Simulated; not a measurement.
# C: response to strain

Aim: deform C (equal xx and yy strain of +3 %) and compute stress, forces and field gradients with LAPW, PAW and all-electron datasets made for the crystal.

Computed with an electronic-structure code (DFT PBEsol, scalar-relativistic, unless a step's input says otherwise).

6 further runs of the same task are left out: 6 that didn't finish.

## (1) The structure to begin with

Symmetry: R-3m, No. 166, trigonal system. Conventional cell: a = 2.460 Å, b = 2.460 Å, c = 33.450 Å, α = 90.00°, β = 90.00°, γ = 120.00°. C (site symmetry 3m) has 3 C at 1.42 Å as nearest neighbours.

Coordinates:

```
C
1.0
     1.23000    0.71014   11.15000
    -1.23000    0.71014   11.15000
     0.00000   -1.42028   11.15000
C
4
Direct
  0.05000 0.05000 0.05000
  0.95000 0.95000 0.95000
  0.28300 0.28300 0.28300
  0.71700 0.71700 0.71700
```

Atoms are numbered in the order of the input: C1, C2, C3, C4.

## (2) After the deformation

Space group R-3m before, R-3m after.

## (3) LAPW, all electrons

File input.yaml:

```yaml
crystal:
  lattice:
    - [1.266899444, 0.731444735, 11.15]
    - [-1.266899444, 0.731444735, 11.15]
    - [0.0, -1.4628894701, 11.15]
  atoms:
    - { symbol: C, position: [0.05, 0.05, 0.05] }
    - { symbol: C, position: [0.95, 0.95, 0.95] }
    - { symbol: C, position: [0.283, 0.283, 0.283] }
    - { symbol: C, position: [0.717, 0.717, 0.717] }
kpoints:
  mp_grid: { grid: [15, 15, 15] }
  band_path:
    path:
      - [0.0, 0.0, 0.0]
      - [0.5, 0.5, 0.5]
      - [0.8304643895, 0.1695356105, 0.5]
      - [0.5, -0.1695356105, 0.1695356105]
      - [0.5, 0.0, 0.0]
      - [0.0, 0.0, 0.0]
      - [0.3347678052, -0.3347678052, 0.0]
      - [0.6652321948, 0.0, 0.3347678052]
      - [0.5, 0.0, 0.5]
    npoints: 5
scf:
  occupations: { method: fermi_dirac, width: 0.08 }
hamiltonian:
  xc: pbesol
  pseudopotentials: { kind: all_electron, lapw: { basis_error: 0.001 } }
output:
  forces: true
  stress: true
  eigenvalues: true
```

Launch:

```console
dft run input.yaml --threads 1 --pin off --max-ram 6144MiB --backend cpu --events-out ev --progress --plain --runs-dir out
```

The program printed, cut to the lines that bear on the results:

```text
LAPW: plane waves up to 11.433 Å⁻¹, error target 1.0e-3 eV per atom; small_component_spin mean_spin; C in spheres of 0.731 Å, 6 of its electrons in bands, Dirac shells []
[...]
Pseudopotentials: kind: all_electron
Pseudopotential: C, LAPW, valence charge 6, Koelling and Harmon's equation, gaussian nucleus
Functional definition: PBEsol
[...]
Crystal: 4 atoms, lattice volume = 61.994 Å³
Basis set: ecut = 497.9833522320296 eV, 1571 PW (Γ), FFT grids on a1−a3, a2−a3, a3, exchange–correlation at level 2
Bands: 16, of which v1, the nominal top of the filled ones, is band 12 counted from 1 (11 counted from 0)
Symmetry: 12 space group operations
Space group: R-3m (ITA 166), of the structure as read, at distance tolerance 4.0e-5 Å
k-points: 344 of 3375
[...]
SCF iter   1: F=—  HF=-4132.136659 eV  |F-HF|=—  |Δ(HF+E_count)|=         —  Δρ=8.56e-2  dr2=4.00e0  ethr=1.65e-2  ⟨swp⟩=2.4  Hψ=37257  notcnv=0
[...]
the basis was enlarged: its passes take 120.2 KiB over the memory plan, 1 of 1 planned eigensolver slots
[...]
SCF iter   7: F=-4130.230740 eV  HF=-4130.230740 eV  |F-HF|=5.15e-8  |Δ(HF+E_count)|=   3.45e-7  Δρ=1.26e-5  dr2=3.78e-8  ethr=7.18e-9  ⟨swp⟩=3.0  Hψ=13818  notcnv=0
[...]
the search or the solves at the SCF's close seem to have found levels that the self-consistency loop had missed (the run counts 1). By its estimate they hold under 1e-12 electrons; where the run keeps them, the occupations were computed again with them
NSCF: frozen V_eff on 41 k-points
SCF converged after 7 iterations
Free energy (F): -4130.230740 eV
[...]
E sigma→0 (E₀):  -4130.229668 eV
Entropy (-TS):   -0.002144 eV (-0.536 meV/atom)
Fermi energy:    2.094036 eV
[...]
--- Forces (eV/Å), atoms counted from 1 ---
  atom   1  C      0.00000000    -0.00000000     0.19763353
  atom   2  C      0.00000000     0.00000000    -0.19763353
  atom   3  C      0.00000000    -0.00000000     0.15259905
  atom   4  C      0.00000000     0.00000000    -0.15259905
[...]
--- Stress (GPa, compression-positive) ---
      -20.051135      -0.000000       0.000000
       -0.000000     -20.051135      -0.000000
        0.000000      -0.000000       0.375791
  P = ⅓ Tr σ = -13.2422 GPa (-132.422 kbar)
--- Band table (eV; the first three rows and the last of 344) ---
  k-point 0: bands = ["-262.8148", "-262.8148", "-262.7847", "-262.7847", "-16.8109", "-16.6503", "-5.5106", "-4.4825", "-0.9284", "-0.9284", "-0.9174", "-0.9174", "5.5563", "7.4824", "8.5262", "9.8611"]
[...]
```

Wall time 2.8 min (1 thread of Arm Neoverse V2, shared host); peak memory 1.5 GiB.

Read from it: pressure -13.24 GPa; no gap; largest force 0.198 eV/Å.

## (4) PAW on the default files

File input.yaml:

```yaml
crystal:
  lattice:
    - [1.266899444, 0.731444735, 11.15]
    - [-1.266899444, 0.731444735, 11.15]
    - [0.0, -1.4628894701, 11.15]
  atoms:
    - { symbol: C, position: [0.05, 0.05, 0.05] }
    - { symbol: C, position: [0.95, 0.95, 0.95] }
    - { symbol: C, position: [0.283, 0.283, 0.283] }
    - { symbol: C, position: [0.717, 0.717, 0.717] }
kpoints:
  mp_grid: { grid: [15, 15, 15] }
scf:
  occupations: { method: fermi_dirac, width: 0.08 }
hamiltonian:
  xc: pbesol
  pseudopotentials: { kind: paw }
output:
  forces: true
  stress: true
  eigenvalues: true
  efg: { contact_densities: true }
```

Launch:

```console
dft run input.yaml --threads 1 --pin off --max-ram 6144MiB --backend cpu --events-out ev --progress --plain --runs-dir out
```

The program printed, cut to the lines that bear on the results:

```text
[...]
Pseudopotentials: kind: paw
Pseudopotential: C, paw, valence charge 4, recommended cutoff 420 eV (normal)
[... 1 set-up line as earlier in the session ...]
[...]
Crystal: 4 atoms, lattice volume = 61.994 Å³
Basis set: ecut = 420 eV, 1237 PW (Γ), FFT grids on a1−a3, a2−a3, a3, exchange–correlation on 36×36×160 points (8 copies of the dense FFT grid, shifted against one another)
Bands: 12, of which v1, the nominal top of the filled ones, is band 8 counted from 1 (7 counted from 0)
[... 2 set-up lines as earlier in the session ...]
k-points: 344 of 3375
[...]
SCF iter   1: F=—  HF=-986.509049 eV  |F-HF|=—  |Δ(HF+E_count)|=         —  Δρ=3.37e-3  dr2=5.55e-3  ethr=1.77e-3  ⟨swp⟩=5.8  Hψ=25941  notcnv=0
[...]
        0.000000      -0.000000       0.376132
  P = ⅓ Tr σ = -13.2226 GPa (-132.226 kbar)
--- PAW observables at the nuclei: V_zz in 10²¹ V/m², potentials from the cell's mean, atoms counted from 1 ---
  atom   1  C  V_zz =    +2.029498   η = 0.0000   by run symmetry: allowed
            electrostatic potential = -407.063483 V   contact ρ = 859.777570 e/Å³
  atom   2  C  V_zz =    +2.029498   η = 0.0000   by run symmetry: allowed
            electrostatic potential = -407.063483 V   contact ρ = 859.777570 e/Å³
  atom   3  C  V_zz =    +1.925396   η = 0.0000   by run symmetry: allowed
            electrostatic potential = -407.085338 V   contact ρ = 859.745025 e/Å³
  atom   4  C  V_zz =    +1.925396   η = 0.0000   by run symmetry: allowed
            electrostatic potential = -407.085338 V   contact ρ = 859.745025 e/Å³
--- Band table (eV; the first three rows and the last of 344) ---
  k-point 0: bands = ["-16.9270", "-16.7663", "-5.6300", "-4.6022", "-1.0390", "-1.0390", "-1.0282", "-1.0282", "5.4408", "7.3651", "8.4112", "9.7571"]
[...]
```

Run time: 12 s. Hardware: 1 thread of Arm Neoverse V2, shared host; peak memory 0.48 GiB.

This run gives: pressure -13.22 GPa; no gap; largest force 0.198 eV/Å; Vzz C1 2.03 (η = 0.00), C3 1.93 (η = 0.00) (10²¹ V/m²).

## (5) All-electron PAW on datasets made for the crystal

Changes to input.yaml since step 4:

```diff
@@ -16,3 +16,3 @@
   xc: pbesol
-  pseudopotentials: { kind: paw }
+  pseudopotentials: { kind: all_electron, datasets: crystal }
 output:
```

Launch:

```console
dft run input.yaml --threads 1 --pin off --max-ram 6144MiB --backend cpu --events-out ev --progress --plain --runs-dir out
```

The program printed, cut to the lines that bear on the results:

```text
[...]
band count auto-derived: 15 (N_el = 16.0; filled up to band 8; 12 by the electrons, moments and atoms)
[...]
[... 1 set-up line as earlier in the session ...]
Pseudopotential: C, paw, valence charge 4, recommended cutoff 560 eV (normal), Koelling and Harmon's equation, gaussian nucleus
[... 1 set-up line as earlier in the session ...]
[...]
Crystal: 4 atoms, lattice volume = 61.994 Å³
Basis set: ecut = 560 eV, 1849 PW (Γ), FFT grids on a1−a3, a2−a3, a3, exchange–correlation on 40×40×180 points (8 copies of the dense FFT grid, shifted against one another)
Bands: 15, of which v1, the nominal top of the filled ones, is band 8 counted from 1 (7 counted from 0)
[... 2 set-up lines as earlier in the session ...]
k-points: 344 of 3375
[...]
        0.000000      -0.000000       0.380471
  P = ⅓ Tr σ = -13.2408 GPa (-132.408 kbar)
--- PAW observables at the nuclei: V_zz in 10²¹ V/m², potentials from the cell's mean, atoms counted from 1 ---
  atom   1  C  V_zz =    +2.229576   η = 0.0000   by run symmetry: allowed
            electrostatic potential = -406.290662 V   contact ρ = 859.917460 e/Å³
  atom   2  C  V_zz =    +2.229576   η = 0.0000   by run symmetry: allowed
            electrostatic potential = -406.290662 V   contact ρ = 859.917460 e/Å³
  atom   3  C  V_zz =    +2.125650   η = 0.0000   by run symmetry: allowed
            electrostatic potential = -406.311597 V   contact ρ = 859.884751 e/Å³
  atom   4  C  V_zz =    +2.125650   η = 0.0000   by run symmetry: allowed
            electrostatic potential = -406.311597 V   contact ρ = 859.884751 e/Å³
--- Band table (eV; the first three rows and the last of 344) ---
  k-point 0: bands = ["-16.8105", "-16.6499", "-5.5104", "-4.4823", "-0.9283", "-0.9283", "-0.9173", "-0.9173", "5.5563", "7.4824", "8.5265", "9.8612", "9.8612"]
[...]
```

Wall time 65 s (1 thread of Arm Neoverse V2, shared host); peak memory 1.7 GiB.

In short: pressure -13.24 GPa; no gap; largest force 0.198 eV/Å; Vzz C1 2.23 (η = 0.00), C3 2.13 (η = 0.00) (10²¹ V/m²).

## (6) Side by side

Stress (GPa, compression positive):

```csv
method,xx,yy,zz,yz,xz,xy
LAPW,-20.05,-20.05,0.38,0.00,0.00,0.00
PAW,-20.02,-20.02,0.38,0.00,0.00,0.00
crystal datasets,-20.05,-20.05,0.38,0.00,0.00,0.00
```

Forces (eV/Å):

```csv
atom,LAPW x,LAPW y,LAPW z,PAW x,PAW y,PAW z,crystal datasets x,crystal datasets y,crystal datasets z
C1,0.000,0.000,0.198,0.000,0.000,0.198,0.000,0.000,0.198
C2,0.000,0.000,-0.198,0.000,0.000,-0.198,0.000,0.000,-0.198
C3,0.000,0.000,0.153,0.000,0.000,0.153,0.000,0.000,0.153
C4,0.000,0.000,-0.153,0.000,0.000,-0.153,0.000,0.000,-0.153
```

| method | pressure (GPa) | largest force (eV/Å) | Vzz C1 (10²¹ V/m²) | Vzz C3 (10²¹ V/m²) | SCF cycles, all passes |
| --- | --- | --- | --- | --- | --- |
| LAPW | -13.24 | 0.198 | – | – | 7 |
| PAW | -13.22 | 0.198 | 2.03 | 1.93 | 6 |
| crystal datasets | -13.24 | 0.198 | 2.23 | 2.13 | 9 |

## (7) Results

| quantity | value |
| --- | --- |
| pressure | LAPW -13.24, PAW -13.22, crystal datasets -13.24 GPa |
| largest shear or deviatoric stress (LAPW) | 13.62 GPa |

What this shows: The largest part of the stress beyond the pressure is 13.62 GPa in size, in the zz component; the atoms are carried along and not relaxed. No run of the undeformed cell stands beside it, so the pressure holds what the given cell had before the change. PAW: stress within 0.03 GPa of LAPW, forces within 1 meV/Å. Crystal datasets: stress within 0.01 GPa of LAPW, forces within 1 meV/Å.
